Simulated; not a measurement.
# Br: structure types compared, part 2 of 4

Aim: relax 3 candidate structures of Br by the same steps and rank them by energy.

DFT PBE, scalar-relativistic, plane waves, PAW.

**6. Full relaxation (candidate B)**

The input, input.yaml:

```yaml
crystal:
  lattice:
    - [1.8957330158, 1.094501967, 2.4480152849]
    - [-1.8957330158, 1.094501967, 2.4480152849]
    - [0.0, -2.189003934, 2.4480152849]
  atoms:
    - { symbol: Br, position: [0.0, 0.0, 0.0] }
basis:
  ecutwfc: 420
kpoints:
  mp_grid: { grid: [18, 18, 18] }
hamiltonian:
  xc: pbe
scf:
  occupations: { method: gaussian, width: 0.1 }
output:
  forces: true
  stress: true
  eigenvalues: true
relax:
  adjacent_minimum: "off"
  f_tol: 0.01
  max_steps: 80
  cell: { stress_tol: 0.05 }
```

What it wrote:

```text
Warning: RAYON_NUM_THREADS=1 ignored (pool sized by the plan → 1); use --threads N
Engine: dft, x86_64-unknown-linux-gnu
Pseudopotentials: kind: paw
Pseudopotential: Br, paw, valence charge 7, recommended cutoff 420 eV (normal), Br.paw
Functional definition: PBE
  parameter kappa = 0.804
  parameter beta = 0.06672455060314922
  exchange = pbe_x(kappa = kappa, mu = beta*pi^2/3)
  correlation = pbe_c(beta = beta)
Crystal: 1 atoms, lattice volume = 30.476 Å³
Basis set: ecut = 420 eV, 609 PW (Γ), exchange–correlation on 48×48×48 points (8 copies of the dense FFT grid, shifted against one another)
Bands: 8, of which v1, the nominal top of the filled ones, is band 4 counted from 1 (3 counted from 0)
Symmetry: 12 space group operations
Space group: R-3m (ITA 166), of the structure as read, at distance tolerance 3.1e-5 Å
k-points: 580 of 5832
Non-local potential: Br, projectors of the file, l = 0: 2, l = 1: 2, l = 2: 2
PAW form: soft (Blöchl's): semilocal exchange-correlation on the pseudo side does not see the compensation charge
PAW one-centre angular grid: Br, 110 points (default); XC on 64 Gauss nodes
Initial density: superposition of atomic densities (neutral atoms: chi_scale 0, normalization atom), corrected by the library's trained network
Initial wavefunctions: pseudopotential atomic-orbital guess
Functional: x = pbe(κ = 0.804, μ = 0.2195149727645171), c = pbe(β = 0.06672455060314922)
SCF iter   1: F=—  HF=-2782.586730 eV  |F-HF|=—  |Δ(HF+E_count)|=         —  Δρ=8.79e-4  dr2=1.21e-4  ethr=1.77e-3  ⟨swp⟩=8.1  Hψ=42039  notcnv=0
preconditioner: auto → none  [metal: Δε(μ)=0.001 eV  Ē_g=15.500 eV  σ=0.100 eV  W_gap=0.01  n_scr=6 (ndim 8)  ℏωp=17.8 eV  f_vac=0.000  D(μ)=2.15/eV (n_scr^D=20)  sad-step TF]
SCF iter   2: F=—  HF=-2782.586977 eV  |F-HF|=—  |Δ(HF+E_count)|=   2.47e-4  Δρ=3.76e-4  dr2=2.22e-5  ethr=1.72e-6  ⟨swp⟩=3.2  Hψ=12602  notcnv=0
SCF iter   3: F=—  HF=-2782.587026 eV  |F-HF|=—  |Δ(HF+E_count)|=   4.87e-5  Δρ=1.65e-4  dr2=3.85e-6  ethr=3.18e-7  ⟨swp⟩=2.8  Hψ=7118  notcnv=0
SCF iter   4: F=—  HF=-2782.587037 eV  |F-HF|=—  |Δ(HF+E_count)|=   1.17e-5  Δρ=2.01e-5  dr2=1.00e-7  ethr=5.50e-8  ⟨swp⟩=2.0  Hψ=6657  notcnv=0
iter 5 did not close the SCF: its close was put off for the readings that it lacked (scf_convergence_deferred on its scf_iter line)
SCF iter   5: F=-2782.587037 eV  HF=-2782.587037 eV  |F-HF|=1.12e-8  |Δ(HF+E_count)|=   1.55e-8  Δρ=6.73e-6  dr2=1.86e-8  ethr=1.43e-9  ⟨swp⟩=1.8  Hψ=5780  notcnv=0
SCF iter   6: F=-2782.587037 eV  HF=-2782.587037 eV  |F-HF|=1.52e-9  |Δ(HF+E_count)|=   5.66e-9  Δρ=2.75e-6  dr2=3.05e-9  ethr=2.66e-10  ⟨swp⟩=3.0  Hψ=18873  notcnv=0
SCF 1 converged in 6 iterations: F = -2782.587037 eV  dr2 = 3.05e-9
relax step   1: F+E_penalty+E_count = -2782.58703746 eV  Δ(F+E_penalty+E_count) = +0.000e0 eV  max|allowed force component| = 0.000e0 eV/Å  Δτ_max = 0.0000 Å  P = -2.375 GPa  Ω = 30.476 Å³  (6 SCF iters, dr2 threshold 1.00e-7 eV, accepted)
Crystal: 1 atoms, lattice volume = 29.089 Å³
Basis set: ecut = 420 eV, 595 PW (Γ), exchange–correlation on 48×48×48 points (8 copies of the dense FFT grid, shifted against one another)
Initial density: handed on by an earlier stage of this run
Initial wavefunctions: those handed on with the density
iter 1 solved again at ethr=1.33e-5 eV; its pass at ethr=3.10e-3 eV (dr2=9.28e-4 eV) is discarded
SCF iter   1: F=—  HF=-2782.641813 eV  |F-HF|=—  |Δ(HF+E_count)|=         —  Δρ=1.73e-3  dr2=7.59e-4  ethr=1.33e-5  ⟨swp⟩=2.8  Hψ=50982  notcnv=0
preconditioner: auto → none  [metal: Δε(μ)=0.002 eV  Ē_g=15.754 eV  σ=0.100 eV  W_gap=0.01  n_scr=6 (ndim 8)  ℏωp=18.2 eV  f_vac=0.000  D(μ)=1.64/eV (n_scr^D=14)]
SCF iter   2: F=—  HF=-2782.641678 eV  |F-HF|=—  |Δ(HF+E_count)|=   1.34e-4  Δρ=5.78e-4  dr2=6.83e-5  ethr=1.08e-5  ⟨swp⟩=2.0  Hψ=6616  notcnv=0
SCF iter   3: F=—  HF=-2782.641708 eV  |F-HF|=—  |Δ(HF+E_count)|=   2.95e-5  Δρ=1.53e-4  dr2=3.85e-6  ethr=9.75e-7  ⟨swp⟩=2.0  Hψ=6677  notcnv=0
SCF iter   4: F=-2782.641712 eV  HF=-2782.641712 eV  |F-HF|=3.37e-9  |Δ(HF+E_count)|=   4.04e-6  Δρ=3.72e-6  dr2=1.92e-9  ethr=1.43e-9  ⟨swp⟩=5.8  Hψ=29554  notcnv=0
SCF 2 converged in 4 iterations: F = -2782.641712 eV  dr2 = 1.92e-9
relax step   2: F+E_penalty+E_count = -2782.64171173 eV  Δ(F+E_penalty+E_count) = -5.467e-2 eV  max|allowed force component| = 0.000e0 eV/Å  Δτ_max = 0.0000 Å  P = -1.324 GPa  Ω = 29.089 Å³  energy of the carried Pulay correction = +8.799e-5 eV  (4 SCF iters, dr2 threshold 1.00e-7 eV, accepted)
Crystal: 1 atoms, lattice volume = 28.196 Å³
Basis set: ecut = 420 eV, 547 PW (Γ), exchange–correlation on 48×48×48 points (8 copies of the dense FFT grid, shifted against one another)
iter 1 solved again at ethr=8.81e-6 eV; its pass at ethr=3.10e-3 eV (dr2=6.17e-4 eV) is discarded
SCF iter   1: F=—  HF=-2782.684485 eV  |F-HF|=—  |Δ(HF+E_count)|=         —  Δρ=1.48e-3  dr2=6.24e-4  ethr=8.81e-6  ⟨swp⟩=2.8  Hψ=51449  notcnv=0
preconditioner: auto → none  [metal: Δε(μ)=0.003 eV  Ē_g=15.943 eV  σ=0.100 eV  W_gap=0.02  n_scr=6 (ndim 8)  ℏωp=18.5 eV  f_vac=0.000  D(μ)=1.24/eV (n_scr^D=12)]
SCF iter   2: F=—  HF=-2782.684342 eV  |F-HF|=—  |Δ(HF+E_count)|=   1.43e-4  Δρ=5.70e-4  dr2=6.04e-5  ethr=8.81e-6  ⟨swp⟩=2.0  Hψ=6680  notcnv=0
SCF iter   3: F=—  HF=-2782.684365 eV  |F-HF|=—  |Δ(HF+E_count)|=   2.26e-5  Δρ=1.57e-4  dr2=3.55e-6  ethr=8.63e-7  ⟨swp⟩=2.0  Hψ=6695  notcnv=0
SCF iter   4: F=-2782.684368 eV  HF=-2782.684368 eV  |F-HF|=2.53e-9  |Δ(HF+E_count)|=   3.11e-6  Δρ=3.82e-6  dr2=2.40e-9  ethr=1.43e-9  ⟨swp⟩=5.5  Hψ=28941  notcnv=0
SCF 3 converged in 4 iterations: F = -2782.684368 eV  dr2 = 2.40e-9
relax step   3: F+E_penalty+E_count = -2782.68436809 eV  Δ(F+E_penalty+E_count) = -4.266e-2 eV  max|allowed force component| = 0.000e0 eV/Å  Δτ_max = 0.0000 Å  P = -0.126 GPa  Ω = 28.196 Å³  energy of the carried Pulay correction = +1.504e-4 eV  (4 SCF iters, dr2 threshold 1.00e-7 eV, accepted)
[... 10 lines left out ...]
relax step   4: F+E_penalty+E_count = -2782.71404700 eV  Δ(F+E_penalty+E_count) = -2.968e-2 eV  max|allowed force component| = 0.000e0 eV/Å  Δτ_max = 0.0000 Å  P = +0.783 GPa  Ω = 27.980 Å³  energy of the carried Pulay correction = +1.744e-4 eV  (5 SCF iters, dr2 threshold 1.00e-7 eV, accepted)
[... 10 lines left out ...]
relax step   5: F+E_penalty+E_count = -2782.73731223 eV  Δ(F+E_penalty+E_count) = -2.327e-2 eV  max|allowed force component| = 0.000e0 eV/Å  Δτ_max = 0.0000 Å  P = +0.475 GPa  Ω = 28.904 Å³  energy of the carried Pulay correction = +1.342e-4 eV  (5 SCF iters, dr2 threshold 1.00e-7 eV, accepted)
[... 10 lines left out ...]
relax step   6: F+E_penalty+E_count = -2782.74676496 eV  Δ(F+E_penalty+E_count) = -9.453e-3 eV  max|allowed force component| = 0.000e0 eV/Å  Δτ_max = 0.0000 Å  P = -0.077 GPa  Ω = 29.677 Å³  energy of the carried Pulay correction = +1.031e-4 eV  (5 SCF iters, dr2 threshold 1.00e-7 eV, accepted)
[... 8 lines left out ...]
relax step   7: F+E_penalty+E_count = -2782.74730998 eV  Δ(F+E_penalty+E_count) = -5.450e-4 eV  max|allowed force component| = 0.000e0 eV/Å  Δτ_max = 0.0000 Å  P = -0.044 GPa  Ω = 29.649 Å³  energy of the carried Pulay correction = +1.076e-4 eV  (4 SCF iters, dr2 threshold 1.00e-7 eV, accepted)
[... 8 lines left out ...]
relax step   8: F+E_penalty+E_count = -2782.74736241 eV  Δ(F+E_penalty+E_count) = -5.243e-5 eV  max|allowed force component| = 0.000e0 eV/Å  Δτ_max = 0.0000 Å  P = -0.006 GPa  Ω = 29.609 Å³  energy of the carried Pulay correction = +1.110e-4 eV  (3 SCF iters, dr2 threshold 2.48e-8 eV, accepted)
Initial wavefunctions: pseudopotential atomic-orbital guess (no wavefunctions were taken with the density)
iter 1 solved again at ethr=1.23e-6 eV; its pass at ethr=3.10e-3 eV (dr2=8.63e-5 eV) is discarded
SCF iter   1: F=—  HF=-2782.749188 eV  |F-HF|=—  |Δ(HF+E_count)|=         —  Δρ=2.21e-4  dr2=1.58e-6  ethr=1.23e-6  ⟨swp⟩=3.1  Hψ=54804  notcnv=0
preconditioner: auto → LDOS  [metal: Δε(μ)=0.002 eV  Ē_g=15.823 eV  σ=0.100 eV  W_gap=0.01  n_scr=6 (ndim 8)  ℏωp=18.1 eV  f_vac=0.013  D(μ)=1.22/eV (n_scr^D=6)  β→1.0]
SCF iter   2: F=—  HF=-2782.749200 eV  |F-HF|=—  |Δ(HF+E_count)|=   1.15e-5  Δρ=1.63e-5  dr2=4.50e-8  ethr=2.25e-8  ⟨swp⟩=2.0  Hψ=6742  notcnv=0
SCF iter   3: F=—  HF=-2782.749200 eV  |F-HF|=—  |Δ(HF+E_count)|=   5.30e-7  Δρ=3.15e-6  dr2=1.83e-9  ethr=6.43e-10  ⟨swp⟩=2.0  Hψ=6690  notcnv=0
SCF iter   4: F=—  HF=-2782.749200 eV  |F-HF|=—  |Δ(HF+E_count)|=  1.23e-11  Δρ=4.93e-7  dr2=3.98e-11  ethr=2.62e-11  ⟨swp⟩=2.3  Hψ=6856  notcnv=0
SCF iter   5: F=-2782.749200 eV  HF=-2782.749200 eV  |F-HF|=9.09e-13  |Δ(HF+E_count)|=  2.96e-11  Δρ=7.60e-8  dr2=6.31e-13  ethr=1.00e-12  ⟨swp⟩=6.8  Hψ=21676  notcnv=0
SCF 9 converged in 5 iterations: F = -2782.749200 eV  dr2 = 6.31e-13
relax step   9: F+E_penalty+E_count = -2782.74920029 eV  Δ(F+E_penalty+E_count) = -1.838e-3 eV  max|allowed force component| = 0.000e0 eV/Å  Δτ_max = 0.0000 Å  P = +0.129 GPa  Ω = 29.609 Å³  stress off target by 1.98e-1 GPa  SCF on the basis re-selected at this cell (its energy is not comparable with the rows above)  (5 SCF iters)
basis re-selected at this cell: Δ(F+E_penalty+E_count) = -1.838e-3 eV, ΔP = +0.135 GPa vs the last step (what re-selecting the basis moved, of the pressure what is left beyond the Pulay correction that the steps carried, after the strain that the cell walked since its last selection, with what the two solves' SCF thresholds leave and, on support functions, any second-order correction that the steps lacked; it is no measure of the basis error at this ecutwfc). This SCF's stress stands 1.98e-1 GPa from its target on what of the cell is left free (relax.cell.stress_tol is 5.00e-2 GPa) and its largest allowed force component is 0.00e0 eV/Å (relax.f_tol is 1.00e-2 eV/Å): not within both, so this SCF does not close the relaxation
Crystal: 1 atoms, lattice volume = 29.693 Å³
Basis set: ecut = 420 eV, 589 PW (Γ), exchange–correlation on 48×48×48 points (8 copies of the dense FFT grid, shifted against one another)
iter 1 solved again at ethr=1.55e-6 eV; its pass at ethr=3.10e-3 eV (dr2=1.08e-4 eV) is discarded
SCF iter   1: F=—  HF=-2782.749601 eV  |F-HF|=—  |Δ(HF+E_count)|=         —  Δρ=8.14e-4  dr2=1.18e-4  ethr=1.55e-6  ⟨swp⟩=2.3  Hψ=46949  notcnv=0
preconditioner: auto → LDOS  [metal: Δε(μ)=0.025 eV  Ē_g=15.811 eV  σ=0.100 eV  W_gap=0.14  n_scr=6 (ndim 8)  ℏωp=18.0 eV  f_vac=0.013  D(μ)=1.22/eV (n_scr^D=6)  β→1.0]
SCF iter   2: F=—  HF=-2782.749568 eV  |F-HF|=—  |Δ(HF+E_count)|=   3.31e-5  Δρ=3.28e-4  dr2=1.97e-5  ethr=1.55e-6  ⟨swp⟩=2.5  Hψ=6625  notcnv=0
SCF iter   3: F=—  HF=-2782.749565 eV  |F-HF|=—  |Δ(HF+E_count)|=   3.28e-6  Δρ=9.18e-6  dr2=1.72e-8  ethr=1.40e-9  ⟨swp⟩=6.2  Hψ=30223  notcnv=0
Step cancelled. What follows is not a result of the run: it is the report of the last solve that finished, which converged after 5 SCF iterations.
Free energy (F): -2782.749200 eV
Harris-Foulkes:  -2782.749200 eV  (|F-HF|=9.09e-13)
Internal energy: -2782.743113 eV  (E = F + TS)
E sigma→0 (E₀):  -2782.746157 eV
Entropy (-TS):   -0.006087 eV (-6.087 meV/atom)
Fermi energy:    3.285944 eV
--- Per-component energies (eV) ---
  E_band       = -17.635263
  E_kinetic    = 130.924491
  E_local      = -196.022159  (includes V_loc(G=0)·N_el)
  E_nonlocal   = 70.151561
  E_hartree    = 45.050430
  E_xc         = -262.231089
  E_vxc        = -100.757465  (∫ρ·V_xc dr)
  E_paw        = -2247.043161  (= ΣΔE_a)
  E_vpaw       = -12.032550  (= ΣTr[D̂ρ^β])
  E_aug_tail   = 0.000000  (compensation charges beyond the density's cutoff)
  E_ewald      = -323.573186
  E_smearing   = -0.006087  (= −TS)
  E_closure    = 0.000000  (closes the sum)
  Σ components = -2782.749200   (vs F -2782.749200, Δ=0.00e0)
--- Forces (eV/Å), atoms counted from 1 ---
  atom   1  Br     0.00000000    -0.00000000     0.00000000
  max |Σ_I F_I| component: 1.93e-34 eV/Å
--- Stress (GPa, compression-positive) ---
        0.198257       0.000000       0.000000
        0.000000       0.198257      -0.000000
        0.000000      -0.000000      -0.009196
  P = ⅓ Tr σ = 0.1291 GPa (1.291 kbar)
--- Band table (eV; the first three rows and the last of 580) ---
  k-point 0: bands = ["-12.3399", "3.1320", "3.1320", "3.2129", "9.7618", "12.2306", "12.2306", "23.1125"]
  k-point 1: bands = ["-12.3170", "2.9215", "3.1493", "3.2080", "9.9036", "12.2650", "12.4436", "22.4065"]
  k-point 2: bands = ["-12.2498", "2.3274", "3.1996", "3.2545", "10.2274", "12.3669", "13.0724", "21.3169"]
  k-point 579: bands = ["-9.7884", "0.2145", "0.3803", "0.3803", "10.7270", "11.0094", "11.0094", "14.9690"]
End of that report.
Error: SIGTERM received: cancelled by the caller after 3 completed SCF iterations
```

Wall time 81 s (1 thread of an x86-64 CPU, shared host).

The run hit its time limit, so its numbers aren't used.

**7. Candidate C: grey arsenic (A7) type (R-3m, No. 166)**

Symmetry: R-3m, No. 166, trigonal system. Conventional cell: a = 4.353 Å, b = 4.353 Å, c = 12.107 Å, α = 90.00°, β = 90.00°, γ = 120.00°. Br (site symmetry 3m) has 3 Br at 2.91 Å as nearest neighbours.

```xyz
2
Lattice="2.1763 1.2565 4.0358 -2.1763 1.2565 4.0358 0.0000 -2.5130 4.0358" Properties=species:S:1:pos:R:3 pbc="T T T"
Br    0.0000    0.0000    2.7549
Br    0.0000    0.0000    9.3524
```

**8. A first look at the start (candidate C)**

The input, input.yaml:

```yaml
crystal:
  lattice:
    - [2.1763374288, 1.2565090003, 4.0357568339]
    - [-2.1763374288, 1.2565090003, 4.0357568339]
    - [0.0, -2.5130180007, 4.0357568339]
  atoms:
    - { symbol: Br, position: [0.22754, 0.22754, 0.22754] }
    - { symbol: Br, position: [0.77246, 0.77246, 0.77246] }
basis:
  ecutwfc: 420
kpoints:
  mp_grid: { grid: [6, 6, 6] }
hamiltonian:
  xc: pbe
scf:
  occupations: { method: gaussian, width: 0.1 }
  lower_state_search: "off"
output:
  forces: true
  stress: true
  eigenvalues: true
```

What it wrote, cut to the lines that bear on the results:

```text
[...]
SCF converged after 6 iterations
Free energy (F): -5565.116171 eV
[...]
E sigma→0 (E₀):  -5565.106393 eV
Entropy (-TS):   -0.019556 eV (-9.778 meV/atom)
Fermi energy:    2.095470 eV
[...]
--- Forces (eV/Å), atoms counted from 1 ---
  atom   1  Br     0.00000000    -0.00000000     0.80973215
  atom   2  Br     0.00000000     0.00000000    -0.80973215
[...]
--- Stress (GPa, compression-positive) ---
        2.158317       0.000000       0.000000
        0.000000       2.158317       0.000000
        0.000000       0.000000      -2.379771
  P = ⅓ Tr σ = 0.6456 GPa (6.456 kbar)
--- Band table (eV; the first three rows and the last of 32) ---
  k-point 0: bands = ["-13.2339", "-10.8948", "-0.6587", "-0.6587", "-0.5430", "1.5789", "1.8778", "1.8778", "8.1766", "10.2035", "10.4933"]
[...]
```

Run time: 1.4 s. Hardware: 1 thread of an x86-64 CPU, shared host; peak memory 0.36 GiB.

The probe gives pressure 0.6 GPa, largest force 0.81 eV/Å, gap on this mesh none (metal). Stress or forces are large, so a loose relaxation on a coarse mesh comes first.

(Continued in part 3 of 4.)
